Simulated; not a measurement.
# GePt: energy landscapes, part 2 of 4

Aim: for GePt, break the symmetry and see whether a relaxation comes back.

DFT PBEsol, scalar-relativistic, plane waves, PAW.

## (5) Relaxation of the disturbed structure

input.yaml: that of step 4 with these lines changed.

```diff
@@ -26 +26,6 @@
   eigenvalues: true
+relax:
+  adjacent_minimum: "off"
+  f_tol: 0.01
+  max_steps: 80
+  cell: { stress_tol: 0.1 }
```

The run is started by

```
$ dft run input.yaml --threads 2 --pin off --max-ram 5120MiB --backend cpu --events-out ev --progress --plain --runs-dir out
```

The program printed:

```text
Warning: RAYON_NUM_THREADS=2 ignored (pool sized by the plan → 2); use --threads N
Engine: dft, x86_64-unknown-linux-gnu
Pseudopotentials: kind: paw
Pseudopotential: Ge, paw, valence charge 14, recommended cutoff 420 eV (normal), Ge.paw
Pseudopotential: Pt, paw, valence charge 18, recommended cutoff 420 eV (normal), Pt.paw
Functional definition: PBEsol
  exchange = pbesol_x
  correlation = pbesol_c
Crystal: 8 atoms, lattice volume = 118.025 Å³
Basis set: ecut = 420 eV, 2327 PW (Γ), exchange–correlation on 60×54×96 points (8 copies of the dense FFT grid, shifted against one another)
Bands: 77, of which v1, the nominal top of the filled ones, is band 64 counted from 1 (63 counted from 0)
Symmetry: 1 space group operations
Space group: P1 (ITA 1), of the structure as read, at distance tolerance 4.9e-5 Å
k-points: 184 of 360 (time reversal used)
Non-local potential: Ge, projectors of the file, l = 0: 2, l = 1: 2, l = 2: 3, l = 3: 1
Non-local potential: Pt, projectors of the file, l = 0: 3, l = 1: 2, l = 2: 2, l = 3: 1
PAW form: soft (Blöchl's): semilocal exchange-correlation on the pseudo side does not see the compensation charge
PAW frozen core: Ge, regenerated for the run's functional, and the local potential with it (the file was generated under x = pbe(κ = 0.804, μ = 0.2195149727645171), c = pbe(β = 0.06672455060314922))
PAW frozen core: Pt, regenerated for the run's functional, and the local potential with it (the file was generated under x = pbe(κ = 0.804, μ = 0.2195149727645171), c = pbe(β = 0.06672455060314922))
PAW one-centre angular grid: Ge, 590 points (default); XC on 64 Gauss nodes
PAW one-centre angular grid: Pt, 590 points (default); XC on 64 Gauss nodes
Initial density: superposition of atomic densities (neutral atoms: chi_scale 0, normalization atom), corrected by the library's trained network
Initial wavefunctions: pseudopotential atomic-orbital guess
Functional: x = pbesol(κ = 0.804, μ = 0.12345679012345678), c = pbesol(β = 0.046)
SCF iter   1: F=—  HF=-66546.660815 eV  |F-HF|=—  |Δ(HF+E_count)|=         —  Δρ=7.23e-3  dr2=3.25e-2  ethr=1.77e-3  ⟨swp⟩=5.0  Hψ=47603  notcnv=0  defer=153
preconditioner: auto → Kerker (q_TF=auto, 2.765 Å⁻¹)  [metal: Δε(μ)=0.012 eV  Ē_g=17.891 eV  σ=0.150 eV  W_gap=0.04  n_scr=42 (ndim 8)  ℏωp=33.5 eV  f_vac=0.000  D(μ)=3.09/eV (n_scr^D=18)]
SCF iter   2: F=—  HF=-66546.654929 eV  |F-HF|=—  |Δ(HF+E_count)|=   5.89e-3  Δρ=3.68e-3  dr2=6.72e-3  ethr=2.54e-5  ⟨swp⟩=3.0  Hψ=27056  notcnv=0  defer=153
SCF iter   3: F=—  HF=-66546.653599 eV  |F-HF|=—  |Δ(HF+E_count)|=   1.33e-3  Δρ=1.09e-3  dr2=8.76e-4  ethr=5.25e-6  ⟨swp⟩=2.5  Hψ=18092  notcnv=0  defer=153
SCF iter   4: F=—  HF=-66546.653483 eV  |F-HF|=—  |Δ(HF+E_count)|=   1.16e-4  Δρ=2.57e-4  dr2=8.79e-5  ethr=6.84e-7  ⟨swp⟩=2.0  Hψ=21859  notcnv=0  defer=153
SCF iter   5: F=—  HF=-66546.653486 eV  |F-HF|=—  |Δ(HF+E_count)|=   3.08e-6  Δρ=1.14e-4  dr2=1.86e-5  ethr=6.87e-8  ⟨swp⟩=2.0  Hψ=19882  notcnv=0  defer=153
SCF iter   6: F=—  HF=-66546.653483 eV  |F-HF|=—  |Δ(HF+E_count)|=   3.58e-6  Δρ=4.01e-5  dr2=4.00e-6  ethr=1.45e-8  ⟨swp⟩=2.3  Hψ=22440  notcnv=0  defer=153
SCF iter   7: F=—  HF=-66546.653482 eV  |F-HF|=—  |Δ(HF+E_count)|=   5.67e-7  Δρ=1.48e-5  dr2=3.57e-7  ethr=3.13e-9  ⟨swp⟩=3.0  Hψ=22036  notcnv=0  defer=153
SCF iter   8: F=-66546.653482 eV  HF=-66546.653482 eV  |F-HF|=1.20e-8  |Δ(HF+E_count)|=   4.94e-8  Δρ=3.31e-6  dr2=2.18e-8  ethr=7.81e-11  ⟨swp⟩=8.9  Hψ=54971  notcnv=0
SCF 1 converged in 8 iterations: F = -66546.653482 eV  dr2 = 2.18e-8
relax step   1: F+E_penalty+E_count = -66546.65348223 eV  Δ(F+E_penalty+E_count) = +0.000e0 eV  max|allowed force component| = 3.402e0 eV/Å  Δτ_max = 0.0000 Å  P = +45.349 GPa  Ω = 118.025 Å³  (8 SCF iters, dr2 threshold 1.00e-7 eV, accepted)
Crystal: 8 atoms, lattice volume = 127.446 Å³
Basis set: ecut = 420 eV, 2503 PW (Γ), exchange–correlation on 60×54×96 points (8 copies of the dense FFT grid, shifted against one another)
Initial density: handed on by an earlier stage of this run
Initial wavefunctions: those handed on with the density
iter 1 solved again at ethr=7.42e-5 eV; its pass at ethr=3.10e-3 eV (dr2=9.49e-2 eV) is discarded
SCF iter   1: F=—  HF=-66549.530107 eV  |F-HF|=—  |Δ(HF+E_count)|=         —  Δρ=8.97e-3  dr2=9.66e-2  ethr=7.42e-5  ⟨swp⟩=1.5  Hψ=58726  notcnv=0
preconditioner: auto → Kerker (q_TF=auto, 2.730 Å⁻¹)  [metal: Δε(μ)=0.012 eV  Ē_g=17.356 eV  σ=0.150 eV  W_gap=0.04  n_scr=42 (ndim 8)  ℏωp=32.2 eV  f_vac=0.000  D(μ)=3.29/eV (n_scr^D=20)]
SCF iter   2: F=—  HF=-66549.515718 eV  |F-HF|=—  |Δ(HF+E_count)|=   1.44e-2  Δρ=4.82e-3  dr2=2.18e-2  ethr=7.42e-5  ⟨swp⟩=1.0  Hψ=14168  notcnv=0
SCF iter   3: F=—  HF=-66549.511996 eV  |F-HF|=—  |Δ(HF+E_count)|=   3.72e-3  Δρ=1.23e-3  dr2=2.10e-3  ethr=1.70e-5  ⟨swp⟩=2.7  Hψ=23390  notcnv=0
SCF iter   4: F=—  HF=-66549.511297 eV  |F-HF|=—  |Δ(HF+E_count)|=   6.99e-4  Δρ=3.22e-4  dr2=1.40e-4  ethr=1.64e-6  ⟨swp⟩=2.0  Hψ=22974  notcnv=0
SCF iter   5: F=—  HF=-66549.511258 eV  |F-HF|=—  |Δ(HF+E_count)|=   3.89e-5  Δρ=1.78e-4  dr2=4.52e-5  ethr=1.09e-7  ⟨swp⟩=2.0  Hψ=18046  notcnv=0
SCF iter   6: F=—  HF=-66549.511253 eV  |F-HF|=—  |Δ(HF+E_count)|=   4.68e-6  Δρ=4.67e-5  dr2=4.95e-6  ethr=3.53e-8  ⟨swp⟩=2.0  Hψ=19520  notcnv=0
SCF iter   7: F=—  HF=-66549.511253 eV  |F-HF|=—  |Δ(HF+E_count)|=   3.80e-7  Δρ=2.42e-5  dr2=1.16e-6  ethr=6.25e-10  ⟨swp⟩=5.2  Hψ=53113  notcnv=0
SCF iter   8: F=-66549.511253 eV  HF=-66549.511253 eV  |F-HF|=2.23e-8  |Δ(HF+E_count)|=   1.39e-7  Δρ=6.14e-6  dr2=6.55e-8  ethr=6.25e-10  ⟨swp⟩=4.0  Hψ=40302  notcnv=0
SCF 2 converged in 8 iterations: F = -66549.511253 eV  dr2 = 6.55e-8
relax step   2: F+E_penalty+E_count = -66549.51125255 eV  Δ(F+E_penalty+E_count) = -2.858e0 eV  max|allowed force component| = 1.176e0 eV/Å  Δτ_max = 0.0481 Å  P = +18.425 GPa  Ω = 127.446 Å³  energy of the carried Pulay correction = -3.942e-3 eV  (8 SCF iters, dr2 threshold 8.00e-7 eV, accepted)
Crystal: 8 atoms, lattice volume = 132.406 Å³
Basis set: ecut = 420 eV, 2587 PW (Γ), exchange–correlation on 60×54×96 points (8 copies of the dense FFT grid, shifted against one another)
iter 1 solved again at ethr=2.27e-5 eV; its pass at ethr=3.10e-3 eV (dr2=2.91e-2 eV) is discarded
SCF iter   1: F=—  HF=-66550.743470 eV  |F-HF|=—  |Δ(HF+E_count)|=         —  Δρ=6.24e-3  dr2=2.78e-2  ethr=2.27e-5  ⟨swp⟩=2.2  Hψ=66525  notcnv=0
preconditioner: auto → Kerker (q_TF=auto, 2.713 Å⁻¹)  [metal: Δε(μ)=0.004 eV  Ē_g=17.143 eV  σ=0.150 eV  W_gap=0.02  n_scr=44 (ndim 8)  ℏωp=31.6 eV  f_vac=0.000  D(μ)=3.63/eV (n_scr^D=24)]
SCF iter   2: F=—  HF=-66550.739599 eV  |F-HF|=—  |Δ(HF+E_count)|=   3.87e-3  Δρ=3.59e-3  dr2=1.08e-2  ethr=2.17e-5  ⟨swp⟩=1.0  Hψ=14168  notcnv=0
SCF iter   3: F=—  HF=-66550.737287 eV  |F-HF|=—  |Δ(HF+E_count)|=   2.31e-3  Δρ=5.80e-4  dr2=5.47e-4  ethr=8.44e-6  ⟨swp⟩=2.5  Hψ=22976  notcnv=0
SCF iter   4: F=—  HF=-66550.736930 eV  |F-HF|=—  |Δ(HF+E_count)|=   3.57e-4  Δρ=2.91e-4  dr2=1.13e-4  ethr=4.28e-7  ⟨swp⟩=2.0  Hψ=22101  notcnv=0
SCF iter   5: F=—  HF=-66550.736904 eV  |F-HF|=—  |Δ(HF+E_count)|=   2.63e-5  Δρ=5.12e-5  dr2=6.38e-6  ethr=8.85e-8  ⟨swp⟩=2.1  Hψ=20323  notcnv=0
SCF iter   6: F=-66550.736902 eV  HF=-66550.736903 eV  |F-HF|=4.52e-7  |Δ(HF+E_count)|=   8.65e-7  Δρ=1.40e-5  dr2=6.81e-7  ethr=6.25e-10  ⟨swp⟩=5.7  Hψ=55683  notcnv=0
SCF 3 converged in 6 iterations: F = -66550.736902 eV  dr2 = 6.81e-7
relax step   3: F+E_penalty+E_count = -66550.73690224 eV  Δ(F+E_penalty+E_count) = -1.226e0 eV  max|allowed force component| = 6.105e-1 eV/Å  Δτ_max = 0.0328 Å  P = +6.962 GPa  Ω = 132.406 Å³  energy of the carried Pulay correction = -5.898e-3 eV  (6 SCF iters, dr2 threshold 8.00e-7 eV, accepted)
[... from here on, the SCF cycles and remarks between the steps are left out ...]
relax step   4: F+E_penalty+E_count = -66551.66889295 eV  Δ(F+E_penalty+E_count) = -9.320e-1 eV  max|allowed force component| = 7.372e-1 eV/Å  Δτ_max = 0.0705 Å  P = +2.315 GPa  Ω = 133.478 Å³  energy of the carried Pulay correction = -6.311e-3 eV  (7 SCF iters, dr2 threshold 8.00e-7 eV, accepted)
relax step   5: F+E_penalty+E_count = -66552.43732876 eV  Δ(F+E_penalty+E_count) = -7.684e-1 eV  max|allowed force component| = 6.443e-1 eV/Å  Δτ_max = 0.1295 Å  P = +0.933 GPa  Ω = 131.933 Å³  energy of the carried Pulay correction = -5.715e-3 eV  (7 SCF iters, dr2 threshold 8.00e-7 eV, accepted)
relax step   6: F+E_penalty+E_count = -66552.68870750 eV  Δ(F+E_penalty+E_count) = -2.514e-1 eV  max|allowed force component| = 1.799e-1 eV/Å  Δτ_max = 0.2000 Å  P = -1.439 GPa  Ω = 134.089 Å³  energy of the carried Pulay correction = -6.545e-3 eV  (8 SCF iters, dr2 threshold 8.00e-7 eV, accepted)
relax step   7: F+E_penalty+E_count = -66552.70380326 eV  Δ(F+E_penalty+E_count) = -1.510e-2 eV  max|allowed force component| = 3.874e-2 eV/Å  Δτ_max = 0.0352 Å  P = +0.354 GPa  Ω = 132.850 Å³  energy of the carried Pulay correction = -6.069e-3 eV  (6 SCF iters, dr2 threshold 8.00e-7 eV, accepted)
relax step   8: F+E_penalty+E_count = -66552.70399163 eV  Δ(F+E_penalty+E_count) = -1.884e-4 eV  max|allowed force component| = 2.344e-2 eV/Å  Δτ_max = 0.0246 Å  P = +0.127 GPa  Ω = 132.655 Å³  energy of the carried Pulay correction = -5.994e-3 eV  (6 SCF iters, dr2 threshold 5.64e-7 eV, accepted)
relax step   9: F+E_penalty+E_count = -66552.70490734 eV  Δ(F+E_penalty+E_count) = -9.157e-4 eV  max|allowed force component| = 4.255e-3 eV/Å  Δτ_max = 0.0149 Å  P = +0.017 GPa  Ω = 132.945 Å³  energy of the carried Pulay correction = -6.106e-3 eV  (6 SCF iters, dr2 threshold 1.52e-7 eV, accepted)
relax step  10: F+E_penalty+E_count = -66552.91591138 eV  Δ(F+E_penalty+E_count) = -2.110e-1 eV  max|allowed force component| = 5.197e-3 eV/Å  Δτ_max = 0.0000 Å  P = +2.435 GPa  Ω = 132.945 Å³  stress off target by 6.47e0 GPa  SCF on the basis re-selected at this cell (its energy is not comparable with the rows above)  (9 SCF iters)
relax step  11: F+E_penalty+E_count = -66552.97489142 eV  Δ(F+E_penalty+E_count) = -5.898e-2 eV  max|allowed force component| = 2.214e-2 eV/Å  Δτ_max = 0.0123 Å  P = +0.400 GPa  Ω = 134.081 Å³  energy of the carried Pulay correction = -4.793e-4 eV  (6 SCF iters, dr2 threshold 8.00e-7 eV, accepted)
relax step  12: F+E_penalty+E_count = -66552.98598174 eV  Δ(F+E_penalty+E_count) = -1.109e-2 eV  max|allowed force component| = 1.414e-2 eV/Å  Δτ_max = 0.0114 Å  P = +0.174 GPa  Ω = 133.960 Å³  energy of the carried Pulay correction = -5.078e-4 eV  (6 SCF iters, dr2 threshold 8.00e-7 eV, accepted)
relax step  13: F+E_penalty+E_count = -66552.98647533 eV  Δ(F+E_penalty+E_count) = -4.936e-4 eV  max|allowed force component| = 4.827e-3 eV/Å  Δτ_max = 0.0091 Å  P = +0.016 GPa  Ω = 133.950 Å³  energy of the carried Pulay correction = -5.085e-4 eV  (6 SCF iters, dr2 threshold 1.94e-7 eV, accepted)
iter 1 solved again at ethr=9.75e-8 eV; its pass at ethr=3.10e-3 eV (dr2=1.25e-4 eV) is discarded
SCF iter   1: F=—  HF=-66552.986003 eV  |F-HF|=—  |Δ(HF+E_count)|=         —  Δρ=6.75e-4  dr2=1.34e-5  ethr=9.75e-8  ⟨swp⟩=3.6  Hψ=79813  notcnv=0
preconditioner: auto → Kerker (q_TF=auto, 2.708 Å⁻¹)  [metal: Δε(μ)=0.011 eV  Ē_g=17.271 eV  σ=0.150 eV  W_gap=0.04  n_scr=42 (ndim 8)  ℏωp=31.4 eV  f_vac=0.007  D(μ)=3.52/eV (n_scr^D=20)]
SCF iter   2: F=—  HF=-66552.986656 eV  |F-HF|=—  |Δ(HF+E_count)|=   6.53e-4  Δρ=3.43e-4  dr2=3.43e-6  ethr=1.04e-8  ⟨swp⟩=2.0  Hψ=17121  notcnv=0
SCF iter   3: F=—  HF=-66552.986891 eV  |F-HF|=—  |Δ(HF+E_count)|=   2.36e-4  Δρ=2.61e-6  dr2=4.07e-9  ethr=2.68e-9  ⟨swp⟩=1.2  Hψ=14223  notcnv=0
SCF iter   4: F=—  HF=-66552.986891 eV  |F-HF|=—  |Δ(HF+E_count)|=   2.14e-9  Δρ=6.33e-7  dr2=6.19e-10  ethr=3.18e-12  ⟨swp⟩=2.0  Hψ=25744  notcnv=0
iter 5 did not close the SCF: its close was put off for the readings that it lacked (scf_convergence_deferred on its scf_iter line)
SCF iter   5: F=-66552.986891 eV  HF=-66552.986891 eV  |F-HF|=8.73e-11  |Δ(HF+E_count)|=  2.04e-10  Δρ=3.31e-7  dr2=2.30e-10  ethr=1.00e-12  ⟨swp⟩=2.0  Hψ=17859  notcnv=0
SCF iter   6: F=-66552.986891 eV  HF=-66552.986891 eV  |F-HF|=0.00e0  |Δ(HF+E_count)|=  2.91e-11  Δρ=1.64e-7  dr2=5.86e-11  ethr=1.00e-12  ⟨swp⟩=2.1  Hψ=40411  notcnv=0
SCF 14 converged in 6 iterations: F = -66552.986891 eV  dr2 = 5.86e-11
relax step  14: F+E_penalty+E_count = -66552.98689147 eV  Δ(F+E_penalty+E_count) = -4.161e-4 eV  max|allowed force component| = 4.801e-3 eV/Å  Δτ_max = 0.0000 Å  P = +0.010 GPa  Ω = 133.950 Å³  stress off target by 3.47e-2 GPa  SCF on the basis re-selected at this cell (its energy is not comparable with the rows above)  (6 SCF iters)
basis re-selected at this cell: Δ(F+E_penalty+E_count) = -4.161e-4 eV, ΔP = -0.006 GPa vs the last step (what re-selecting the basis moved, of the pressure what is left beyond the Pulay correction that the steps carried, after the strain that the cell walked since its last selection, with what the two solves' SCF thresholds leave and, on support functions, any second-order correction that the steps lacked; it is no measure of the basis error at this ecutwfc). This SCF's stress stands 3.47e-2 GPa from its target on what of the cell is left free (relax.cell.stress_tol is 1.00e-1 GPa) and its largest allowed force component is 4.80e-3 eV/Å (relax.f_tol is 1.00e-2 eV/Å): within both
SCF converged after 6 iterations
Free energy (F): -66552.986891 eV
Harris-Foulkes:  -66552.986891 eV  (|F-HF|=0.00e0)
Internal energy: -66552.947282 eV  (E = F + TS)
E sigma→0 (E₀):  -66552.967087 eV
Entropy (-TS):   -0.039610 eV (-4.951 meV/atom)
Fermi energy:    16.858782 eV
--- Per-component energies (eV) ---
  E_band       = -1183.094607
  E_kinetic    = 3006.432332
  E_local      = -15585.570500  (includes V_loc(G=0)·N_el)
  E_nonlocal   = 2491.341323
  E_hartree    = 6400.593500
  E_xc         = -1345.606526
  E_vxc        = -1474.533851  (∫ρ·V_xc dr)
  E_paw        = -45184.673400  (= ΣΔE_a)
  E_vpaw       = -2421.953277  (= ΣTr[D̂ρ^β])
  E_aug_tail   = 0.001929  (compensation charges beyond the density's cutoff)
  E_ewald      = -16340.285609
  E_core_change = 4.819670  (= ΣΔE_core)
  E_smearing   = -0.039610  (= −TS)
  E_closure    = 0.000000  (closes the sum)
  Σ components = -66552.986891   (vs F -66552.986891, Δ=0.00e0)
--- Forces (eV/Å), atoms counted from 1 ---
  atom   1  Ge    -0.00266393    -0.00067198     0.00069197
  atom   2  Ge     0.00268263     0.00034195    -0.00039276
  atom   3  Ge     0.00273060    -0.00031047     0.00033476
  atom   4  Ge    -0.00296171     0.00054941    -0.00038342
  atom   5  Pt     0.00197915    -0.00098626    -0.00480055
  atom   6  Pt    -0.00226189     0.00083674     0.00473821
  atom   7  Pt     0.00006608    -0.00000174    -0.00474333
  atom   8  Pt     0.00042905     0.00024235     0.00455511
  max |Σ_I F_I| component: 1.66e-8 eV/Å
--- Stress (GPa, compression-positive) ---
        0.021491      -0.004528      -0.002330
       -0.004528       0.026692      -0.019023
       -0.002331      -0.019023      -0.017635
  P = ⅓ Tr σ = 0.0102 GPa (0.102 kbar)
--- Band table (eV; the first three rows and the last of 184) ---
  k-point 0: bands = ["-82.2214", "-82.2211", "-82.2053", "-82.2050", "-36.7070", "-36.7050", "-36.3925", "-36.3848", "-36.3846", "-36.3797", "-36.3793", "-36.3753", "-36.3617", "-36.3509", "-36.3474", "-36.3430", "-8.1211", "-8.1194", "-8.1192", "-8.1164", "-8.1106", "-8.0974", "-8.0891", "-8.0876", "-8.0865", "-8.0847", "-8.0844", "-8.0765", "-8.0751", "-8.0749", "-8.0741", "-8.0706", "-8.0697", "-8.0696", "-8.0677", "-8.0666", "4.1231", "6.7029", "7.3774", "8.6678", "9.1277", "9.8760", "10.7520", "10.8152", "10.8780", "11.0790", "11.0963", "11.4944", "12.2839", "12.4322", "12.9527", "13.0611", "13.5872", "13.6646", "13.7465", "13.8660", "14.0135", "14.1567", "14.4876", "14.5410", "14.5792", "14.9952", "15.1691", "17.6000", "17.7994", "18.5443", "19.0288", "19.1500", "20.4757", "20.8787", "21.8323", "22.0874", "22.2815", "22.8808", "23.0678", "23.1860", "23.7741"]
  k-point 1: bands = ["-82.2213", "-82.2211", "-82.2053", "-82.2051", "-36.7069", "-36.7052", "-36.3918", "-36.3849", "-36.3845", "-36.3802", "-36.3794", "-36.3756", "-36.3608", "-36.3515", "-36.3470", "-36.3432", "-8.1209", "-8.1194", "-8.1183", "-8.1156", "-8.1101", "-8.0982", "-8.0905", "-8.0874", "-8.0854", "-8.0850", "-8.0843", "-8.0768", "-8.0754", "-8.0744", "-8.0739", "-8.0705", "-8.0704", "-8.0703", "-8.0678", "-8.0669", "4.2289", "6.3551", "7.4379", "8.5241", "9.4053", "10.0752", "10.7497", "10.8379", "10.8994", "11.1365", "11.2639", "11.4836", "12.2843", "12.3179", "12.9608", "13.0030", "13.3224", "13.3326", "13.4474", "13.7979", "14.0361", "14.0378", "14.4921", "14.5801", "14.8233", "15.4510", "15.5347", "17.5800", "17.9909", "18.3699", "18.4535", "19.2056", "20.6089", "20.6565", "21.8376", "22.1624", "22.3610", "23.0437", "23.2737", "23.4852", "23.5267"]
  k-point 2: bands = ["-82.2213", "-82.2211", "-82.2053", "-82.2051", "-36.7065", "-36.7055", "-36.3899", "-36.3854", "-36.3843", "-36.3824", "-36.3787", "-36.3765", "-36.3585", "-36.3532", "-36.3462", "-36.3440", "-8.1202", "-8.1194", "-8.1162", "-8.1141", "-8.1082", "-8.1008", "-8.0911", "-8.0877", "-8.0871", "-8.0858", "-8.0811", "-8.0768", "-8.0762", "-8.0746", "-8.0724", "-8.0719", "-8.0719", "-8.0698", "-8.0685", "-8.0676", "4.5412", "5.6855", "7.6102", "8.2093", "9.9068", "10.5088", "10.7113", "10.8921", "10.9373", "11.2293", "11.3076", "11.6366", "12.1917", "12.3315", "12.7379", "12.7660", "12.8592", "13.1240", "13.1666", "13.6153", "14.1031", "14.4877", "14.5096", "14.5622", "14.5716", "16.0308", "16.2851", "17.4702", "17.5214", "17.8690", "18.4671", "19.4308", "20.4681", "20.8574", "21.9460", "22.3124", "22.3296", "22.6860", "23.8364", "23.8703", "23.9074"]
  k-point 183: bands = ["-82.2132", "-82.2132", "-82.2132", "-82.2131", "-36.5483", "-36.5483", "-36.5482", "-36.5482", "-36.3725", "-36.3723", "-36.3720", "-36.3720", "-36.3633", "-36.3631", "-36.3625", "-36.3625", "-8.1146", "-8.1145", "-8.1142", "-8.1142", "-8.1004", "-8.1004", "-8.1002", "-8.1002", "-8.0830", "-8.0830", "-8.0827", "-8.0827", "-8.0706", "-8.0706", "-8.0704", "-8.0703", "-8.0653", "-8.0652", "-8.0652", "-8.0652", "7.1531", "7.1537", "7.1636", "7.1640", "10.1958", "10.1958", "10.2021", "10.2022", "11.6274", "11.6275", "11.6325", "11.6326", "12.4537", "12.4539", "12.4643", "12.4644", "13.6620", "13.6621", "13.6680", "13.6682", "13.8297", "13.8297", "13.8329", "13.8331", "14.1975", "14.1978", "14.2089", "14.2090", "18.7116", "18.7120", "18.7375", "18.7378", "20.1266", "20.1268", "20.1420", "20.1421", "22.1248", "22.1259", "22.1362", "22.1371", "25.5571"]
--- Relaxed structure (12 steps of the walk, 12 accepted, 2 SCFs on fresh bases) ---
  F+E_penalty+E_count = -66552.98689147 eV   max|allowed force component| = 4.801e-3 eV/Å   (the final SCF, on the basis selected at the relaxed cell)
  cell:  # Å, volume = 133.9498 Å³
    - [5.376413675073495, -0.020795005268381125, 0.010126436567161806]
    - [0.015047468483798688, 3.8317295247541705, 0.004663985998861113]
    - [-0.012002764164484564, 0.009005670769601688, 6.50200183424774]
  atoms:
    - { symbol: Ge, position: [0.7840862179216089, 0.7505483283154226, 0.5858737124750077] }
    - { symbol: Ge, position: [0.2159133047131026, 0.2494632901992643, 0.41412237621495446] }
    - { symbol: Ge, position: [0.7159141710074769, 0.2505885175052563, 0.08587404204838404] }
    - { symbol: Ge, position: [0.28409334136207226, 0.7494016510426645, 0.9141278213533777] }
    - { symbol: Pt, position: [0.9957062886005004, 0.7506398818717698, 0.22434186706403056] }
    - { symbol: Pt, position: [0.004292867001234946, 0.2493854495618566, 0.7756552092308023] }
    - { symbol: Pt, position: [0.5042782023874091, 0.25053980075601984, 0.7243420829980888] }
    - { symbol: Pt, position: [0.4957156071065941, 0.7494330807477467, 0.27566288871535477] }
```

It took 11 min on 2 threads of Intel Xeon 6975P-C (Granite Rapids), shared host; peak memory 1.5 GiB.

The steps of the relaxation:

```csv
step,energy from step 1 (eV/cell),largest force component (eV/Å),pressure (GPa),volume (Å³)
1,0.0000,3.4025,45.35,118.03
2,-2.8578,1.1761,18.42,127.45
3,-4.0834,0.6105,6.96,132.41
4,-5.0154,0.7372,2.32,133.48
5,-5.7838,0.6443,0.93,131.93
6,-6.0352,0.1799,-1.44,134.09
7,-6.0503,0.0387,0.35,132.85
8,-6.0505,0.0234,0.13,132.65
9,-6.0514,0.0043,0.02,132.94
10,-6.2624,0.0052,2.44,132.94
11,-6.3214,0.0221,0.40,134.08
12,-6.3325,0.0141,0.17,133.96
13,-6.3330,0.0048,0.02,133.95
14,-6.3334,0.0048,0.01,133.95
```

Step 1 is the start. Steps 10, 14 each repeat the geometry before them on a plane-wave basis chosen anew, so the energy can jump there without any move.

|  | before | after | change |
| --- | --- | --- | --- |
| a (Å) | 4.448 | 5.376 | +20.9 % |
| b (Å) | 3.807 | 3.832 | +0.7 % |
| c (Å) | 7.071 | 6.502 | -8.0 % |
| α (°) | 90.35 | 89.85 | -0.6 % |
| β (°) | 86.52 | 90.00 | +4.0 % |
| γ (°) | 99.04 | 90.00 | -9.1 % |
| volume (Å³/atom) | 14.75 | 16.74 | +13.5 % |
| shortest distance (Å) | 2.228 | 2.544 | +14.2 % |
| space group (0.01 Å) | P1 | P2_1/c | changed |

(Continued in part 3 of 4.)
